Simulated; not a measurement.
# LiZr2N2: a trial structure relaxed

Aim: relax a trial structure of LiZr2N2 and see where it ends, then test the end with a random kick.

Computed with an electronic-structure code (DFT PBE, scalar-relativistic, plane waves, PAW, unless a step's input says otherwise).

## (1) Starting point

It takes space group I4/mmm (No. 139, tetragonal). Conventional cell: a = 3.763 Å, b = 3.763 Å, c = 9.376 Å, α = 90.00°, β = 90.00°, γ = 90.00°. Li (site symmetry 4/mmm) is surrounded by 8 Zr at 2.91 Å and 8 N at 3.01 Å. Around Zr (site symmetry 4mm) lie 4 N at 2.22 Å and 1 Zr at 2.33 Å. Around N (site symmetry -4m2) lie 4 Zr at 2.22 Å and 4 Li at 3.01 Å.

Structure file:

```cif
data_structure
_symmetry_space_group_name_H-M 'P 1'
_symmetry_Int_Tables_number 1
_cell_length_a 5.3902
_cell_length_b 5.3902
_cell_length_c 5.3902
_cell_angle_alpha 139.146
_cell_angle_beta 139.146
_cell_angle_gamma 59.153
_cell_volume 66.36
loop_
_atom_site_label
_atom_site_type_symbol
_atom_site_fract_x
_atom_site_fract_y
_atom_site_fract_z
_atom_site_occupancy
Li1 Li 0.00000 0.00000 0.00000 1
Zr1 Zr 0.37549 0.37549 0.00000 1
Zr2 Zr 0.62451 0.62451 0.00000 1
N1 N 0.75000 0.25000 0.50000 1
N2 N 0.25000 0.75000 0.50000 1
```

A structure generator made this guess: species swapped into a database cell of YbGe2Rh2 (I4/mmm, No. 139), with Li on the Yb sites, Zr on the Ge sites and N on the Rh sites. Its size is a rough estimate.

## (2) A first look at the guess

Input file input.yaml:

```yaml
crystal:
  lattice:
    - [-1.88126242, 1.88126242, 4.68782585]
    - [1.88126242, -1.88126242, 4.68782585]
    - [1.88126242, 1.88126242, -4.68782585]
  atoms:
    - { symbol: Li, position: [0.0, 0.0, 0.0] }
    - { symbol: Zr, position: [0.37549001, 0.37549001, 0.0] }
    - { symbol: Zr, position: [0.62450999, 0.62450999, 0.0] }
    - { symbol: "N", position: [0.75, 0.25, 0.5] }
    - { symbol: "N", position: [0.25, 0.75, 0.5] }
basis:
  ecutwfc: 420
kpoints:
  mp_grid: { grid: [6, 6, 6] }
hamiltonian:
  xc: pbe
scf:
  occupations: { method: gaussian, width: 0.1 }
  lower_state_search: "off"
output:
  forces: true
  stress: true
  eigenvalues: true
```

On the command line:

```
$ dft run input.yaml --threads 1 --pin off --max-ram 2560MiB --backend cpu --events-out ev --progress --plain --runs-dir out
```

What it wrote (excerpt; [...] marks lines left out):

```text
Warning: RAYON_NUM_THREADS=1 ignored (pool sized by the plan → 1); use --threads N
[...]
Pseudopotentials: kind: paw
Pseudopotential: Li, paw, valence charge 3, recommended cutoff 420 eV (normal), Li.paw
Pseudopotential: Zr, paw, valence charge 12, recommended cutoff 420 eV (normal), Zr.paw
Pseudopotential: N, paw, valence charge 5, recommended cutoff 420 eV (normal), N.paw
Functional definition: PBE
[...]
Crystal: 5 atoms, lattice volume = 66.364 Å³
Basis set: ecut = 420 eV, 1275 PW (Γ), FFT grids on a1+a3, a2+a3, a3, exchange–correlation on 54×54×80 points (8 copies of the dense FFT grid, shifted against one another)
Bands: 24, of which v1, the nominal top of the filled ones, is band 19 counted from 1 (18 counted from 0)
[...]
SCF converged after 7 iterations
Free energy (F): -9341.122756 eV
[...]
E sigma→0 (E₀):  -9341.117267 eV
Entropy (-TS):   -0.010980 eV (-2.196 meV/atom)
Fermi energy:    12.507505 eV
[...]
--- Forces (eV/Å), atoms counted from 1 ---
  atom   1  Li    -0.00000000     0.00000000     0.00000000
  atom   2  Zr     0.00000000    -0.00000000    -8.81745077
  atom   3  Zr     0.00000000     0.00000000     8.81745077
  atom   4  N      0.00000000     0.00000000     0.00000000
  atom   5  N      0.00000000     0.00000000     0.00000000
[...]
--- Stress (GPa, compression-positive) ---
        3.695339      -0.000000       0.000000
       -0.000000       3.695339      -0.000000
       -0.000000       0.000000      13.760100
  P = ⅓ Tr σ = 7.0503 GPa (70.503 kbar)
--- Band table (eV; the first three rows and the last of 30) ---
[... band rows left out ...]
[...]
```

It took 3.1 s on 1 thread of Arm Neoverse V1, shared host; peak memory 0.34 GiB.

From the probe: pressure 7.1 GPa, largest force 8.82 eV/Å, gap on this mesh none (metal). A guess like this is first relaxed loosely on the coarse mesh.

## (3) Rough relaxation on the coarse mesh

input.yaml, as its differences from that of step 2:

```diff
@@ -24 +24,6 @@
   eigenvalues: true
+relax:
+  adjacent_minimum: "off"
+  f_tol: 0.04
+  max_steps: 70
+  cell: { stress_tol: 0.4 }
```

On the command line:

```
$ dft run input.yaml --threads 1 --pin off --max-ram 2560MiB --backend cpu --events-out ev --progress --plain --runs-dir out
```

What it wrote:

```text
Warning: RAYON_NUM_THREADS=1 ignored (pool sized by the plan → 1); use --threads N
basis.fft_grid_basis auto: the FFT boxes are laid along the combinations [[1, 0, 1], [0, 1, 1], [0, 0, 1]] of the cell's own vectors, 3.763, 3.763 and 5.390 Å long. The dense box has 27×27×40 points. Along the cell's own vectors, as sized, it would have 40×40×40, 2.19 times as many. Of the 16 symmetry operations that the crystal satisfies within crystal.symmetry.tolerance (time reversal apart; of a slab, those that keep its plane) the dense box along the cell's own vectors carries 16, and the one as laid loses 12 of those. basis.fft_grid_basis: typed keeps the cell's own vectors: state it where this run's energies or levels are differenced outside the engine with another run's, or held beside a run that keeps those vectors.
Engine: dft, aarch64-unknown-linux-gnu
Pseudopotentials: kind: paw
Pseudopotential: Li, paw, valence charge 3, recommended cutoff 420 eV (normal), Li.paw
Pseudopotential: Zr, paw, valence charge 12, recommended cutoff 420 eV (normal), Zr.paw
Pseudopotential: N, paw, valence charge 5, recommended cutoff 420 eV (normal), N.paw
Functional definition: PBE
  parameter kappa = 0.804
  parameter beta = 0.06672455060314922
  exchange = pbe_x(kappa = kappa, mu = beta*pi^2/3)
  correlation = pbe_c(beta = beta)
Crystal: 5 atoms, lattice volume = 66.364 Å³
Basis set: ecut = 420 eV, 1275 PW (Γ), FFT grids on a1+a3, a2+a3, a3, exchange–correlation on 54×54×80 points (8 copies of the dense FFT grid, shifted against one another)
Bands: 24, of which v1, the nominal top of the filled ones, is band 19 counted from 1 (18 counted from 0)
Symmetry: 16 space group operations
Space group: I4/mmm (ITA 139), of the structure as read, at distance tolerance 4.0e-5 Å
k-points: 30 of 216
Non-local potential: Li, projectors of the file, l = 0: 3, l = 1: 2, l = 2: 1
Non-local potential: Zr, projectors of the file, l = 0: 3, l = 1: 2, l = 2: 2, l = 3: 2
Non-local potential: N, projectors of the file, l = 0: 2, l = 1: 2, l = 2: 1
PAW form: soft (Blöchl's): semilocal exchange-correlation on the pseudo side does not see the compensation charge
PAW one-centre angular grid: Li, 110 points (default); XC on 64 Gauss nodes
PAW one-centre angular grid: Zr, 590 points (default); XC on 64 Gauss nodes
PAW one-centre angular grid: N, 110 points (default); XC on 64 Gauss nodes
Initial density: superposition of atomic densities (neutral atoms: chi_scale 0, normalization atom), corrected by the library's trained network
Initial wavefunctions: pseudopotential atomic-orbital guess
Functional: x = pbe(κ = 0.804, μ = 0.2195149727645171), c = pbe(β = 0.06672455060314922)
SCF iter   1: F=—  HF=-9341.163924 eV  |F-HF|=—  |Δ(HF+E_count)|=         —  Δρ=1.47e-2  dr2=2.43e-1  ethr=1.77e-3  ⟨swp⟩=4.7  Hψ=3164  notcnv=0
preconditioner: auto → none  [insulator: Δε(μ)=0.142 eV  Ē_g=7.416 eV  σ=0.100 eV  W_gap=0.68  n_scr=14 (ndim 8)  ℏωp=19.9 eV  f_vac=0.000  D(μ)=1.35/eV (n_scr^D=10)  ε∞_Penn≈8.2]
SCF iter   2: F=—  HF=-9341.124125 eV  |F-HF|=—  |Δ(HF+E_count)|=   3.98e-2  Δρ=4.83e-3  dr2=8.10e-3  ethr=6.57e-4  ⟨swp⟩=2.0  Hψ=1097  notcnv=0  defer=24
SCF iter   3: F=—  HF=-9341.122781 eV  |F-HF|=—  |Δ(HF+E_count)|=   1.34e-3  Δρ=2.04e-3  dr2=1.81e-3  ethr=2.19e-5  ⟨swp⟩=2.0  Hψ=1065  notcnv=0  defer=24
SCF iter   4: F=—  HF=-9341.122758 eV  |F-HF|=—  |Δ(HF+E_count)|=   2.25e-5  Δρ=5.81e-4  dr2=1.42e-4  ethr=4.90e-6  ⟨swp⟩=2.0  Hψ=884  notcnv=0  defer=24
SCF iter   5: F=—  HF=-9341.122774 eV  |F-HF|=—  |Δ(HF+E_count)|=   1.57e-5  Δρ=8.78e-5  dr2=1.96e-6  ethr=3.85e-7  ⟨swp⟩=2.6  Hψ=1125  notcnv=0  defer=24
SCF iter   6: F=—  HF=-9341.122756 eV  |F-HF|=—  |Δ(HF+E_count)|=   1.75e-5  Δρ=2.13e-5  dr2=1.07e-7  ethr=5.28e-9  ⟨swp⟩=2.0  Hψ=1193  notcnv=0  defer=24
SCF iter   7: F=-9341.122756 eV  HF=-9341.122756 eV  |F-HF|=8.91e-11  |Δ(HF+E_count)|=   1.24e-7  Δρ=2.62e-6  dr2=2.80e-9  ethr=2.70e-10  ⟨swp⟩=7.3  Hψ=2756  notcnv=0
SCF 1 converged in 7 iterations: F = -9341.122756 eV  dr2 = 2.80e-9
relax step   1: F+E_penalty+E_count = -9341.12275638 eV  Δ(F+E_penalty+E_count) = +0.000e0 eV  max|allowed force component| = 8.817e0 eV/Å  Δτ_max = 0.0000 Å  P = +7.050 GPa  Ω = 66.364 Å³  (7 SCF iters, dr2 threshold 1.00e-7 eV, accepted)
Crystal: 5 atoms, lattice volume = 68.909 Å³
Basis set: ecut = 420 eV, 1339 PW (Γ), FFT grids on a1+a3, a2+a3, a3, exchange–correlation on 54×54×80 points (8 copies of the dense FFT grid, shifted against one another)
Initial density: handed on by an earlier stage of this run
Initial wavefunctions: those handed on with the density
SCF iter   1: F=—  HF=-9344.391946 eV  |F-HF|=—  |Δ(HF+E_count)|=         —  Δρ=4.26e-2  dr2=1.84e0  ethr=3.10e-3  ⟨swp⟩=7.6  Hψ=3494  notcnv=0
preconditioner: auto → Kerker (q_TF=auto, 2.460 Å⁻¹)  [metal: Δε(μ)=0.032 eV  Ē_g=8.259 eV  σ=0.100 eV  W_gap=0.18  n_scr=14 (ndim 8)  ℏωp=19.5 eV  f_vac=0.000  D(μ)=3.48/eV (n_scr^D=32)]
SCF iter   2: F=—  HF=-9344.064590 eV  |F-HF|=—  |Δ(HF+E_count)|=   3.27e-1  Δρ=1.65e-2  dr2=2.16e-1  ethr=3.10e-3  ⟨swp⟩=2.0  Hψ=1265  notcnv=0  defer=27
SCF iter   3: F=—  HF=-9344.022045 eV  |F-HF|=—  |Δ(HF+E_count)|=   4.25e-2  Δρ=8.07e-3  dr2=8.77e-2  ethr=5.83e-4  ⟨swp⟩=2.2  Hψ=891  notcnv=0  defer=27
SCF iter   4: F=—  HF=-9343.996930 eV  |F-HF|=—  |Δ(HF+E_count)|=   2.51e-2  Δρ=1.95e-3  dr2=3.97e-3  ethr=2.37e-4  ⟨swp⟩=2.0  Hψ=1135  notcnv=0  defer=27
SCF iter   5: F=—  HF=-9343.995673 eV  |F-HF|=—  |Δ(HF+E_count)|=   1.26e-3  Δρ=6.74e-4  dr2=4.66e-4  ethr=1.07e-5  ⟨swp⟩=2.0  Hψ=1148  notcnv=0  defer=26
SCF iter   6: F=—  HF=-9343.995615 eV  |F-HF|=—  |Δ(HF+E_count)|=   5.87e-5  Δρ=1.61e-4  dr2=2.45e-5  ethr=1.26e-6  ⟨swp⟩=2.0  Hψ=953  notcnv=0  defer=26
SCF iter   7: F=—  HF=-9343.995614 eV  |F-HF|=—  |Δ(HF+E_count)|=   5.66e-7  Δρ=2.64e-5  dr2=5.99e-7  ethr=6.62e-8  ⟨swp⟩=2.0  Hψ=945  notcnv=0  defer=26
SCF iter   8: F=-9343.995614 eV  HF=-9343.995614 eV  |F-HF|=3.45e-9  |Δ(HF+E_count)|=   1.37e-7  Δρ=6.80e-6  dr2=3.29e-8  ethr=1.35e-9  ⟨swp⟩=8.1  Hψ=2785  notcnv=0
SCF 2 converged in 8 iterations: F = -9343.995614 eV  dr2 = 3.29e-8
relax step   2: F+E_penalty+E_count = -9343.99561428 eV  Δ(F+E_penalty+E_count) = -2.873e0 eV  max|allowed force component| = 4.872e0 eV/Å  Δτ_max = 0.1999 Å  P = +10.422 GPa  Ω = 68.909 Å³  energy of the carried Pulay correction = -4.311e-3 eV  (8 SCF iters, dr2 threshold 5.00e-7 eV, accepted)
Crystal: 5 atoms, lattice volume = 74.209 Å³
Basis set: ecut = 420 eV, 1461 PW (Γ), FFT grids on a1+a3, a2+a3, a3, exchange–correlation on 54×54×80 points (8 copies of the dense FFT grid, shifted against one another)
iter 1 solved again at ethr=8.70e-4 eV; its pass at ethr=3.10e-3 eV (dr2=3.22e-1 eV) is discarded
SCF iter   1: F=—  HF=-9345.355814 eV  |F-HF|=—  |Δ(HF+E_count)|=         —  Δρ=2.15e-2  dr2=3.26e-1  ethr=8.70e-4  ⟨swp⟩=1.0  Hψ=4230  notcnv=0
preconditioner: auto → Kerker (q_TF=auto, 2.429 Å⁻¹)  [metal: Δε(μ)=0.083 eV  Ē_g=8.305 eV  σ=0.100 eV  W_gap=0.39  n_scr=14 (ndim 8)  ℏωp=18.8 eV  f_vac=0.000  D(μ)=2.32/eV (n_scr^D=14)]
SCF iter   2: F=—  HF=-9345.305440 eV  |F-HF|=—  |Δ(HF+E_count)|=   5.04e-2  Δρ=9.85e-3  dr2=5.41e-2  ethr=8.70e-4  ⟨swp⟩=2.1  Hψ=1103  notcnv=0
SCF iter   3: F=—  HF=-9345.297117 eV  |F-HF|=—  |Δ(HF+E_count)|=   8.32e-3  Δρ=4.23e-3  dr2=1.86e-2  ethr=1.46e-4  ⟨swp⟩=1.0  Hψ=944  notcnv=0  defer=1
SCF iter   4: F=—  HF=-9345.292891 eV  |F-HF|=—  |Δ(HF+E_count)|=   4.23e-3  Δρ=1.01e-3  dr2=1.08e-3  ethr=5.01e-5  ⟨swp⟩=2.1  Hψ=937  notcnv=0  defer=1
SCF iter   5: F=—  HF=-9345.292599 eV  |F-HF|=—  |Δ(HF+E_count)|=   2.91e-4  Δρ=2.21e-4  dr2=6.37e-5  ethr=2.92e-6  ⟨swp⟩=2.5  Hψ=963  notcnv=0  defer=1
SCF iter   6: F=—  HF=-9345.292521 eV  |F-HF|=—  |Δ(HF+E_count)|=   7.83e-5  Δρ=5.67e-5  dr2=2.90e-6  ethr=1.72e-7  ⟨swp⟩=2.0  Hψ=921  notcnv=0  defer=5
SCF iter   7: F=-9345.292521 eV  HF=-9345.292521 eV  |F-HF|=2.09e-8  |Δ(HF+E_count)|=   1.91e-8  Δρ=1.28e-5  dr2=1.56e-7  ethr=1.35e-9  ⟨swp⟩=7.5  Hψ=3435  notcnv=0
SCF 3 converged in 7 iterations: F = -9345.292521 eV  dr2 = 1.56e-7
relax step   3: F+E_penalty+E_count = -9345.29252079 eV  Δ(F+E_penalty+E_count) = -1.297e0 eV  max|allowed force component| = 2.596e-1 eV/Å  Δτ_max = 0.1759 Å  P = +8.331 GPa  Ω = 74.209 Å³  energy of the carried Pulay correction = -1.279e-2 eV  (7 SCF iters, dr2 threshold 5.00e-7 eV, accepted)
[... 12 lines left out ...]
relax step   4: F+E_penalty+E_count = -9345.41491831 eV  Δ(F+E_penalty+E_count) = -1.224e-1 eV  max|allowed force component| = 4.471e-2 eV/Å  Δτ_max = 0.0291 Å  P = +3.050 GPa  Ω = 77.756 Å³  energy of the carried Pulay correction = -1.812e-2 eV  (7 SCF iters, dr2 threshold 5.00e-7 eV, accepted)
[... 11 lines left out ...]
relax step   5: F+E_penalty+E_count = -9345.43064752 eV  Δ(F+E_penalty+E_count) = -1.573e-2 eV  max|allowed force component| = 2.566e-2 eV/Å  Δτ_max = 0.0081 Å  P = +0.286 GPa  Ω = 79.619 Å³  energy of the carried Pulay correction = -2.081e-2 eV  (6 SCF iters, dr2 threshold 5.00e-7 eV, accepted)
[... 10 lines left out ...]
relax step   6: F+E_penalty+E_count = -9345.48607103 eV  Δ(F+E_penalty+E_count) = -5.542e-2 eV  max|allowed force component| = 3.622e-2 eV/Å  Δτ_max = 0.0000 Å  P = +1.128 GPa  Ω = 79.619 Å³  stress off target by 1.36e0 GPa  SCF on the basis re-selected at this cell (its energy is not comparable with the rows above)  (6 SCF iters)
[... 10 lines left out ...]
relax step   7: F+E_penalty+E_count = -9345.48924922 eV  Δ(F+E_penalty+E_count) = -3.178e-3 eV  max|allowed force component| = 3.428e-2 eV/Å  Δτ_max = 0.0092 Å  P = +0.233 GPa  Ω = 80.656 Å³  energy of the carried Pulay correction = -1.603e-3 eV  (5 SCF iters, dr2 threshold 5.00e-7 eV, accepted)
iter 1 solved again at ethr=2.23e-8 eV; its pass at ethr=3.10e-3 eV (dr2=8.25e-6 eV) is discarded
SCF iter   1: F=—  HF=-9345.490937 eV  |F-HF|=—  |Δ(HF+E_count)|=         —  Δρ=6.96e-5  dr2=1.17e-6  ethr=2.23e-8  ⟨swp⟩=3.2  Hψ=5148  notcnv=0
preconditioner: auto → Kerker (q_TF=auto, 2.396 Å⁻¹)  [metal: Δε(μ)=0.034 eV  Ē_g=7.896 eV  σ=0.100 eV  W_gap=0.19  n_scr=14 (ndim 8)  ℏωp=18.0 eV  f_vac=0.000  D(μ)=2.59/eV (n_scr^D=14)]
SCF iter   2: F=—  HF=-9345.490855 eV  |F-HF|=—  |Δ(HF+E_count)|=   8.16e-5  Δρ=3.40e-5  dr2=3.10e-7  ethr=3.17e-9  ⟨swp⟩=2.0  Hψ=1004  notcnv=0
SCF iter   3: F=—  HF=-9345.490857 eV  |F-HF|=—  |Δ(HF+E_count)|=   1.52e-6  Δρ=1.73e-5  dr2=1.13e-7  ethr=8.38e-10  ⟨swp⟩=1.7  Hψ=836  notcnv=0
SCF iter   4: F=—  HF=-9345.490857 eV  |F-HF|=—  |Δ(HF+E_count)|=   4.15e-7  Δρ=3.51e-6  dr2=1.32e-8  ethr=3.05e-10  ⟨swp⟩=2.1  Hψ=946  notcnv=0
SCF iter   5: F=-9345.490857 eV  HF=-9345.490857 eV  |F-HF|=9.09e-11  |Δ(HF+E_count)|=   9.58e-9  Δρ=4.33e-7  dr2=9.78e-11  ethr=8.65e-12  ⟨swp⟩=4.1  Hψ=2339  notcnv=0
SCF 8 converged in 5 iterations: F = -9345.490857 eV  dr2 = 9.78e-11
relax step   8: F+E_penalty+E_count = -9345.49085717 eV  Δ(F+E_penalty+E_count) = -1.608e-3 eV  max|allowed force component| = 3.414e-2 eV/Å  Δτ_max = 0.0000 Å  P = +0.236 GPa  Ω = 80.656 Å³  stress off target by 2.67e-1 GPa  SCF on the basis re-selected at this cell (its energy is not comparable with the rows above)  (5 SCF iters)
basis re-selected at this cell: Δ(F+E_penalty+E_count) = -1.608e-3 eV, ΔP = +0.003 GPa vs the last step (what re-selecting the basis moved, of the pressure what is left beyond the Pulay correction that the steps carried, after the strain that the cell walked since its last selection, with what the two solves' SCF thresholds leave and, on support functions, any second-order correction that the steps lacked; it is no measure of the basis error at this ecutwfc). This SCF's stress stands 2.67e-1 GPa from its target on what of the cell is left free (relax.cell.stress_tol is 4.00e-1 GPa) and its largest allowed force component is 3.41e-2 eV/Å (relax.f_tol is 4.00e-2 eV/Å): within both
SCF converged after 5 iterations
Free energy (F): -9345.490857 eV
Harris-Foulkes:  -9345.490857 eV  (|F-HF|=9.09e-11)
Internal energy: -9345.477901 eV  (E = F + TS)
E sigma→0 (E₀):  -9345.484379 eV
Entropy (-TS):   -0.012956 eV (-2.591 meV/atom)
Fermi energy:    10.201923 eV
--- Per-component energies (eV) ---
  E_band       = -354.968667
  E_kinetic    = 950.827037
  E_local      = -2515.585116  (includes V_loc(G=0)·N_el)
  E_nonlocal   = 214.172957
  E_hartree    = 877.579471
  E_xc         = -455.595690
  E_vxc        = -550.177686  (∫ρ·V_xc dr)
  E_paw        = -6181.897344  (= ΣΔE_a)
  E_vpaw       = -209.364876  (= ΣTr[D̂ρ^β])
  E_aug_tail   = 0.000263  (compensation charges beyond the density's cutoff)
  E_ewald      = -2234.979479
  E_smearing   = -0.012956  (= −TS)
  E_closure    = -0.000000  (closes the sum)
  Σ components = -9345.490857   (vs F -9345.490857, Δ=0.00e0)
--- Forces (eV/Å), atoms counted from 1 ---
  atom   1  Li    -0.00000000     0.00000000     0.00000000
  atom   2  Zr     0.00000000    -0.00000000     0.03413523
  atom   3  Zr    -0.00000000    -0.00000000    -0.03413523
  atom   4  N     -0.00000000     0.00000000     0.00000000
  atom   5  N     -0.00000000     0.00000000     0.00000000
  max |Σ_I F_I| component: 2.04e-17 eV/Å
--- Stress (GPa, compression-positive) ---
        0.220773       0.000000       0.000000
        0.000000       0.220773      -0.000000
        0.000000       0.000000       0.266636
  P = ⅓ Tr σ = 0.2361 GPa (2.361 kbar)
--- Band table (eV; the first three rows and the last of 30) ---
  k-point 0: bands = ["-39.1795", "-39.0726", "-36.6187", "-17.4340", "-17.4340", "-17.3940", "-17.0993", "-17.0993", "-16.9942", "-4.8196", "-4.3636", "4.5494", "5.2732", "5.2732", "5.7732", "7.4580", "7.4580", "7.6644", "10.2131", "12.7961", "12.7961", "12.9048", "13.3704", "14.3143"]
  k-point 1: bands = ["-39.1649", "-39.0827", "-36.6186", "-17.5133", "-17.4767", "-17.3901", "-17.1395", "-17.0984", "-16.9790", "-4.4854", "-4.1158", "4.6732", "5.4177", "5.5046", "5.5245", "6.0631", "8.1054", "8.3111", "11.3060", "11.5606", "11.9893", "12.7708", "13.1267", "13.9986"]
  k-point 2: bands = ["-39.1355", "-39.1027", "-36.6184", "-17.6662", "-17.6580", "-17.2609", "-17.1964", "-17.0968", "-16.9912", "-3.7665", "-3.6174", "4.4943", "4.7310", "5.6601", "6.0748", "6.3503", "8.0291", "8.9823", "10.5764", "10.6612", "11.5683", "11.8085", "12.9431", "13.0598"]
  k-point 29: bands = ["-39.1715", "-39.0808", "-36.6187", "-17.4440", "-17.4440", "-17.2870", "-17.1071", "-17.0886", "-17.0886", "-4.7853", "-4.3703", "4.2854", "5.2250", "5.2250", "5.9056", "7.6223", "7.6223", "8.5113", "10.2939", "11.8975", "12.5981", "12.5981", "13.1812", "13.9140"]
--- Relaxed structure (6 steps of the walk, 6 accepted, 2 SCFs on fresh bases) ---
  F+E_penalty+E_count = -9345.49085717 eV   max|allowed force component| = 3.414e-2 eV/Å   (the final SCF, on the basis selected at the relaxed cell)
  cell:  # Å, volume = 80.6563 Å³
    - [-1.9827990268919242, 1.9827990268919242, 5.128859289909519]
    - [1.9827990268919242, -1.9827990268919242, 5.128859289909519]
    - [1.9827990268919242, 1.9827990268919242, -5.128859289909519]
  atoms:
    - { symbol: Li, position: [6.660875119237318e-19, 6.660875119237322e-19, 4.101371907328783e-34] }
    - { symbol: Zr, position: [0.3304601292772311, 0.3304601292772311, -1.5778451533312157e-34] }
    - { symbol: Zr, position: [0.6695398707227688, 0.6695398707227688, -1.3527845070788075e-34] }
    - { symbol: N, position: [0.75, 0.25000000000000006, 0.5] }
    - { symbol: N, position: [0.25000000000000006, 0.75, 0.5] }
```

Run time: 31 s. Hardware: 1 thread of Arm Neoverse V1, shared host; peak memory 0.37 GiB.

Step by step:

```csv
step,E - E(step 1) (eV/cell),largest force component (eV/Å),pressure (GPa),volume (Å³)
1,0.0000,8.8175,7.05,66.36
2,-2.8729,4.8720,10.42,68.91
3,-4.1698,0.2596,8.33,74.21
4,-4.2922,0.0447,3.05,77.76
5,-4.3079,0.0257,0.29,79.62
6,-4.3633,0.0362,1.13,79.62
7,-4.3665,0.0343,0.23,80.66
8,-4.3681,0.0341,0.24,80.66
```

Step 1 is the start. Steps 6, 8 each repeat the geometry before them on a plane-wave basis chosen anew, so the energy can jump there without any move.

Lengths and angles in the start's conventional setting:

|  | before | after | change |
| --- | --- | --- | --- |
| a (Å) | 3.763 | 3.966 | +5.4 % |
| b (Å) | 3.763 | 3.966 | +5.4 % |
| c (Å) | 9.376 | 10.258 | +9.4 % |
| volume (Å³/atom) | 13.27 | 16.13 | +21.5 % |
| shortest distance (Å) | 2.219 | 2.148 | -3.2 % |
| space group (0.01 Å) | I4/mmm | I4/mmm | same |

Forces and stress were held to the start's 16 operations: a distortion of lower symmetry was not tested.

[end of part 1 of 3]
